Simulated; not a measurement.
# BN: a line through an energy map, part 2 of 2

Aim: follow the energy of BN (F-43m, No. 216; 2 atoms in the cell) along one coordinate, amplitude of mode 6 (1045 cm⁻¹), with the other held at amplitude of mode 4 (1045 cm⁻¹) = −0.088 Å.

DFT PBEsol, scalar-relativistic, plane waves, PAW. The steps go on from the part before.

### Step 6. Variant: symmetry.detect false, mp_grid.grid [15, 15, 15], ecutwfc left out

input.yaml

```yaml
crystal:
  lattice:
    - [0.0, 1.802602496, 1.802602496]
    - [1.802602496, 0.0, 1.802602496]
    - [1.802602496, 1.802602496, 0.0]
  atoms:
    - { symbol: B, position: [0.0122045765, -0.0122045765, -0.0366137294] }
    - { symbol: "N", position: [0.7405810329, 0.7594189671, 0.7782569012] }
  symmetry: { detect: false }
kpoints:
  mp_grid: { grid: [15, 15, 15] }
hamiltonian:
  xc: pbesol
  pseudopotentials: { kind: paw, paw: { folder: soft_1 } }
scf:
  occupations: { method: gaussian, width: 0.05 }
output:
  forces: true
  eigenvalues: true
  stress: true
```

The run is started by

```
dft run input.yaml --threads 1 --pin off --max-ram 2048MiB --backend cpu --events-out ev --progress --plain --runs-dir out
```

What it wrote:

```text
Warning: <dir> the record states the generating functional pbe (its physics header spells it `PBE`), which answers neither for hamiltonian.xc's functional nor for the pbesol family's — results may be inconsistent (PPs are generated against a specific XC)
Warning: <dir> the record states the generating functional pbe (its physics header spells it `PBE`), which answers neither for hamiltonian.xc's functional nor for the pbesol family's — results may be inconsistent (PPs are generated against a specific XC)
Warning: RAYON_NUM_THREADS=1 ignored (pool sized by the plan → 1); use --threads N
Engine: dft, aarch64-unknown-linux-gnu
Pseudopotentials: kind: paw
Pseudopotential: B, paw, valence charge 3, recommended cutoff 420 eV (normal), <dir>
Pseudopotential: N, paw, valence charge 5, recommended cutoff 420 eV (normal), <dir>
Functional definition: PBEsol
  exchange = pbesol_x
  correlation = pbesol_c
Crystal: 2 atoms, lattice volume = 11.715 Å³
Basis set: ecut = 420 eV, 259 PW (Γ), exchange–correlation on 36×36×36 points (8 copies of the dense FFT grid, shifted against one another)
Bands: 8, of which v1, the nominal top of the filled ones, is band 4 counted from 1 (3 counted from 0)
Symmetry: 1 space group operations
k-points: 1688 of 3375 (time reversal used)
Non-local potential: B, projectors of the file, l = 0: 2, l = 1: 2, l = 2: 1
Non-local potential: N, projectors of the file, l = 0: 2, l = 1: 2, l = 2: 1
PAW form: soft (Blöchl's): semilocal exchange-correlation on the pseudo side does not see the compensation charge
PAW frozen core: B, regenerated for the run's functional, and the local potential with it (the file was generated under x = pbe(κ = 0.804, μ = 0.2195149727645171), c = pbe(β = 0.06672455060314922))
PAW frozen core: N, regenerated for the run's functional, and the local potential with it (the file was generated under x = pbe(κ = 0.804, μ = 0.2195149727645171), c = pbe(β = 0.06672455060314922))
PAW one-centre angular grid: B, 110 points (default); XC on 64 Gauss nodes
PAW one-centre angular grid: N, 110 points (default); XC on 64 Gauss nodes
Initial density: superposition of atomic densities (chi_scale 0.1, normalization cell, long waves kept (reshape's long-wave potential 0.00 eV rms))
Initial wavefunctions: pseudopotential atomic-orbital guess
Functional: x = pbesol(κ = 0.804, μ = 0.12345679012345678), c = pbesol(β = 0.046)
SCF iter   1: F=—  HF=-534.190263 eV  |F-HF|=—  |Δ(HF+E_count)|=         —  Δρ=1.50e-1  dr2=2.08e0  ethr=3.10e-3  ⟨swp⟩=4.2  Hψ=86407  notcnv=0
preconditioner: auto → none  [insulator: Δε(μ)=4.125 eV  Ē_g=20.493 eV  σ=0.050 eV  W_gap=1.00  n_scr=0 (ndim 8)  ℏωp=30.7 eV  f_vac=0.000  D(μ)=0.00/eV (n_scr^D=0)  ε∞_Penn≈3.2]
SCF iter   2: F=—  HF=-533.538735 eV  |F-HF|=—  |Δ(HF+E_count)|=   6.52e-1  Δρ=6.49e-2  dr2=2.61e-1  ethr=3.10e-3  ⟨swp⟩=2.0  Hψ=40107  notcnv=0
SCF iter   3: F=—  HF=-533.478595 eV  |F-HF|=—  |Δ(HF+E_count)|=   6.01e-2  Δρ=2.29e-2  dr2=3.47e-2  ethr=3.10e-3  ⟨swp⟩=3.0  Hψ=25741  notcnv=0
SCF iter   4: F=—  HF=-533.472592 eV  |F-HF|=—  |Δ(HF+E_count)|=   6.00e-3  Δρ=2.73e-3  dr2=3.07e-4  ethr=4.34e-4  ⟨swp⟩=3.0  Hψ=27004  notcnv=0
SCF iter   5: F=—  HF=-533.472640 eV  |F-HF|=—  |Δ(HF+E_count)|=   4.81e-5  Δρ=2.28e-4  dr2=2.81e-6  ethr=3.83e-6  ⟨swp⟩=1.9  Hψ=17525  notcnv=0
SCF iter   6: F=—  HF=-533.472640 eV  |F-HF|=—  |Δ(HF+E_count)|=   4.18e-7  Δρ=1.96e-5  dr2=1.15e-8  ethr=1.25e-9  ⟨swp⟩=6.0  Hψ=71195  notcnv=0
SCF iter   7: F=-533.472640 eV  HF=-533.472640 eV  |F-HF|=2.30e-10  |Δ(HF+E_count)|=   2.26e-9  Δρ=3.58e-6  dr2=3.90e-10  ethr=1.44e-10  ⟨swp⟩=1.0  Hψ=40513  notcnv=0
SCF 1 converged in 7 iterations: F = -533.472640 eV  dr2 = 3.90e-10
SCF converged after 7 iterations
Free energy (F): -533.472640 eV
Harris-Foulkes:  -533.472640 eV  (|F-HF|=2.30e-10)
Internal energy: -533.472640 eV  (E = F + TS)
E sigma→0 (E₀):  -533.472640 eV
Fermi energy:    13.810341 eV
--- Per-component energies (eV) ---
  E_band       = 26.336532
  E_kinetic    = 184.018708
  E_local      = -159.250859  (includes V_loc(G=0)·N_el)
  E_nonlocal   = 42.721739
  E_hartree    = 48.755397
  E_xc         = -92.622598
  E_vxc        = -114.977587  (∫ρ·V_xc dr)
  E_paw        = -198.947147  (= ΣΔE_a)
  E_vpaw       = -23.687041  (= ΣTr[D̂ρ^β])
  E_aug_tail   = 0.000907  (compensation charges beyond the density's cutoff)
  E_ewald      = -358.191597
  E_core_change = 0.042810  (= ΣΔE_core)
  E_smearing   = -0.000000  (= −TS)
  E_closure    = -0.000000  (closes the sum)
  Σ components = -533.472640   (vs F -533.472640, Δ=0.00e0)
--- Forces (eV/Å), atoms counted from 1 ---
  atom   1  B      3.66872114     1.97065192     1.20323115
  atom   2  N     -3.66871237    -1.97064853    -1.20323204
  max |Σ_I F_I| component: 8.78e-6 eV/Å
--- Stress (GPa, compression-positive) ---
        6.856450       7.845989       3.098237
        7.845960       9.652644       5.620243
        3.098187       5.620238      10.935526
  P = ⅓ Tr σ = 9.1482 GPa (91.482 kbar)
--- Band table (eV; the first three rows and the last of 1688) ---
  k-point 0: bands = ["-9.1127", "9.4856", "11.4313", "12.4089", "19.3886", "19.7135", "21.2706", "22.1249"]
  k-point 1: bands = ["-9.0019", "9.3912", "11.2449", "11.7907", "19.5589", "19.9763", "21.4771", "22.3204"]
  k-point 2: bands = ["-8.6721", "9.0665", "9.9716", "11.2278", "19.7574", "20.5075", "22.0691", "22.8814"]
  k-point 1687: bands = ["-4.8157", "0.3975", "7.9579", "10.4108", "19.8922", "21.2226", "24.3877", "27.0920"]
```

Wall time 35 s (1 thread of Arm Neoverse N1, shared host); peak memory 0.53 GiB.

| run | ending | energy change | pressure (GPa) | gap (eV) | force (eV/Å) | cycles | time |
| --- | --- | --- | --- | --- | --- | --- | --- |
| step 5 | converged | 0 | 9.2 | 2.74 | 4.34 | 7 | 22 s |
| variant | converged | +1.6 meV/atom | 9.1 | 2.80 | 4.33 | 7 | 35 s |

Changing the use of symmetry, k-point mesh and cutoff moves the energy by +1.6 meV/atom, and the gap on the mesh goes from 2.74 to 2.80 eV. More than one kind of setting changed, and this run alone doesn't tell their shares apart. A gap read on a mesh depends on which points the mesh holds, and a coarse mesh shifts the density too. Cost: 35 s against 22 s.

### Step 7. The run at (−0.088 Å, −0.022 Å)

input.yaml

```yaml
crystal:
  lattice:
    - [0.0, 1.802602496, 1.802602496]
    - [1.802602496, 0.0, 1.802602496]
    - [1.802602496, 1.802602496, 0.0]
  atoms:
    - { symbol: B, position: [0.0183068647, -0.0183068647, -0.0305114412] }
    - { symbol: "N", position: [0.7358715494, 0.7641284506, 0.7735474176] }
basis:
  ecutwfc: 520.0
kpoints:
  mp_grid: { grid: [12, 12, 12] }
hamiltonian:
  xc: pbesol
  pseudopotentials: { kind: paw, paw: { folder: soft_1 } }
scf:
  occupations: { method: gaussian, width: 0.05 }
output:
  forces: true
  stress: true
  eigenvalues: true
```

The run is started by

```
dft run input.yaml --threads 1 --pin off --max-ram 2048MiB --backend cpu --events-out ev --progress --plain --runs-dir out
```

What it wrote, cut to the lines that bear on the results:

```text
Warning: <dir> the record states the generating functional pbe (its physics header spells it `PBE`), which answers neither for hamiltonian.xc's functional nor for the pbesol family's — results may be inconsistent (PPs are generated against a specific XC)
[...]
Warning: RAYON_NUM_THREADS=1 ignored (pool sized by the plan → 1); use --threads N
[...]
[... 4 set-up lines as earlier in the session ...]
[...]
Crystal: 2 atoms, lattice volume = 11.715 Å³
Basis set: ecut = 520 eV, 331 PW (Γ), exchange–correlation on 40×40×40 points (8 copies of the dense FFT grid, shifted against one another)
Bands: 8, of which v1, the nominal top of the filled ones, is band 4 counted from 1 (3 counted from 0)
[... 2 set-up lines as earlier in the session ...]
k-points: 868 of 1728 (time reversal used)
[...]
SCF iter   1: F=—  HF=-534.238509 eV  |F-HF|=—  |Δ(HF+E_count)|=         —  Δρ=1.48e-1  dr2=2.05e0  ethr=3.10e-3  ⟨swp⟩=4.2  Hψ=44409  notcnv=0
[...]
SCF iter   7: F=-533.533787 eV  HF=-533.533787 eV  |F-HF|=1.51e-10  |Δ(HF+E_count)|=   2.24e-9  Δρ=3.29e-6  dr2=3.48e-10  ethr=1.31e-10  ⟨swp⟩=1.0  Hψ=20832  notcnv=0
[...]
SCF converged after 7 iterations
Free energy (F): -533.533787 eV
[...]
E sigma→0 (E₀):  -533.533787 eV
Fermi energy:    13.786260 eV
[...]
--- Forces (eV/Å), atoms counted from 1 ---
  atom   1  B      3.63817176     0.99453597     0.60122877
  atom   2  N     -3.63816062    -0.99453398    -0.60122916
[...]
--- Stress (GPa, compression-positive) ---
        5.251682       3.929850       1.529106
        3.929830       8.753906       5.390602
        1.529074       5.390601       9.074861
  P = ⅓ Tr σ = 7.6935 GPa (76.935 kbar)
--- Band table (eV; the first three rows and the last of 868) ---
  k-point 0: bands = ["-9.1085", "9.6050", "11.4490", "12.3465", "19.3952", "19.6972", "21.4280", "21.8742"]
[...]
```

Wall time 21 s (1 thread of Arm Neoverse N1, shared host); peak memory 0.44 GiB.

On the map this point reads 0.310 eV.

### Step 8. The run at (−0.088 Å, 0.000 Å)

Changes to input.yaml since step 7:

```diff
@@ -6,4 +6,4 @@
   atoms:
-    - { symbol: B, position: [0.0183068647, -0.0183068647, -0.0305114412] }
-    - { symbol: "N", position: [0.7358715494, 0.7641284506, 0.7735474176] }
+    - { symbol: B, position: [0.0244091529, -0.0244091529, -0.0244091529] }
+    - { symbol: "N", position: [0.7311620659, 0.7688379341, 0.7688379341] }
 basis:
```

The run is started by

```
dft run input.yaml --threads 1 --pin off --max-ram 2048MiB --backend cpu --events-out ev --progress --plain --runs-dir out
```

What it wrote, cut to the lines that bear on the results:

```text
Warning: <dir> the record states the generating functional pbe (its physics header spells it `PBE`), which answers neither for hamiltonian.xc's functional nor for the pbesol family's — results may be inconsistent (PPs are generated against a specific XC)
[...]
Warning: RAYON_NUM_THREADS=1 ignored (pool sized by the plan → 1); use --threads N
[...]
[... 4 set-up lines as earlier in the session ...]
[...]
Crystal: 2 atoms, lattice volume = 11.715 Å³
Basis set: ecut = 520 eV, 331 PW (Γ), exchange–correlation on 40×40×40 points (8 copies of the dense FFT grid, shifted against one another)
Bands: 8, of which v1, the nominal top of the filled ones, is band 4 counted from 1 (3 counted from 0)
Symmetry: 4 space group operations
Space group: Imm2 (ITA 44), of the structure as read, at distance tolerance 2.3e-5 Å
k-points: 280 of 1728 (time reversal used)
[...]
SCF iter   1: F=—  HF=-534.253524 eV  |F-HF|=—  |Δ(HF+E_count)|=         —  Δρ=1.48e-1  dr2=2.04e0  ethr=3.10e-3  ⟨swp⟩=4.2  Hψ=14316  notcnv=0
[...]
SCF iter   7: F=-533.553199 eV  HF=-533.553199 eV  |F-HF|=1.27e-10  |Δ(HF+E_count)|=   2.38e-9  Δρ=3.13e-6  dr2=3.31e-10  ethr=1.27e-10  ⟨swp⟩=1.0  Hψ=6720  notcnv=0
[...]
SCF converged after 7 iterations
Free energy (F): -533.553199 eV
[...]
E sigma→0 (E₀):  -533.553199 eV
Fermi energy:    13.785142 eV
[...]
--- Forces (eV/Å), atoms counted from 1 ---
  atom   1  B      3.62761893     0.00000000    -0.00000000
  atom   2  N     -3.62760671    -0.00000000     0.00000000
[...]
--- Stress (GPa, compression-positive) ---
        4.711149       0.000000      -0.000000
        0.000000       8.444583       5.304950
       -0.000000       5.304950       8.444583
  P = ⅓ Tr σ = 7.2001 GPa (72.001 kbar)
--- Band table (eV; the first three rows and the last of 280) ---
  k-point 0: bands = ["-9.1073", "9.6449", "11.4591", "12.3206", "19.4024", "19.6850", "21.5706", "21.7018"]
[...]
```

It took 7.4 s on 1 thread of Arm Neoverse N1, shared host; peak memory 0.31 GiB.

That is 0.290 eV from the zero.

### Step 9. The line in numbers

What follows sums up all 2 parts.

```
amplitude of mode 6 (1045 cm⁻¹), largest displacement (Å)  step  energy (eV)  slope (eV per Å)  pressure (GPa)  band gap on the k-mesh (eV)  largest force on an atom (eV/Å)
                                                   −0.088     3        0.594              −6.7            15.0                         2.35                             5.89
                                                   −0.066     4        0.463              −5.2            11.6                         2.56                             5.06
                                                   −0.044     5        0.368              −3.5             9.2                         2.75                             4.34
                                                   −0.022     7        0.310              −1.8             7.7                         2.88                             3.82
                                                    0.000     8        0.290               0.0             7.2                         2.93                             3.63
                                                    0.022     –        0.310               1.8             7.7                         2.88                             3.82
                                                    0.044     –        0.368               3.5             9.2                         2.75                             4.34
                                                    0.066     –        0.463               5.2            11.6                         2.56                             5.06
                                                    0.088     –        0.594               6.7            15.0                         2.35                             5.89
```

Energies count from the relaxed high-symmetry cell. Rows without a step come from runs not printed here or follow by symmetry. Slopes come from the forces (and the stress, where the cell changes), not from differences of energies.

| run | outcome |
| --- | --- |
| step 6, run with symmetry.detect false, mp_grid.grid [15, 15, 15], ecutwfc left out (against step 5) | +1.6 meV/atom; the gap on the mesh goes from 2.74 to 2.80 eV |

The lowest point of the line is at 0.000 Å, 0.290 eV from the zero. Energies and slopes round the minimum, fitted together, put the minimum at 0.0000 Å, with a curvature of about 80 eV per Å². The highest point computed, at −0.088 Å, lies 0.304 eV above the lowest. This is one cut through a surface in two coordinates; the map's lowest point lies off it.

The gaps are Kohn-Sham values of a semilocal functional, not quasiparticle or optical gaps. Such gaps usually fall short of the measured ones.
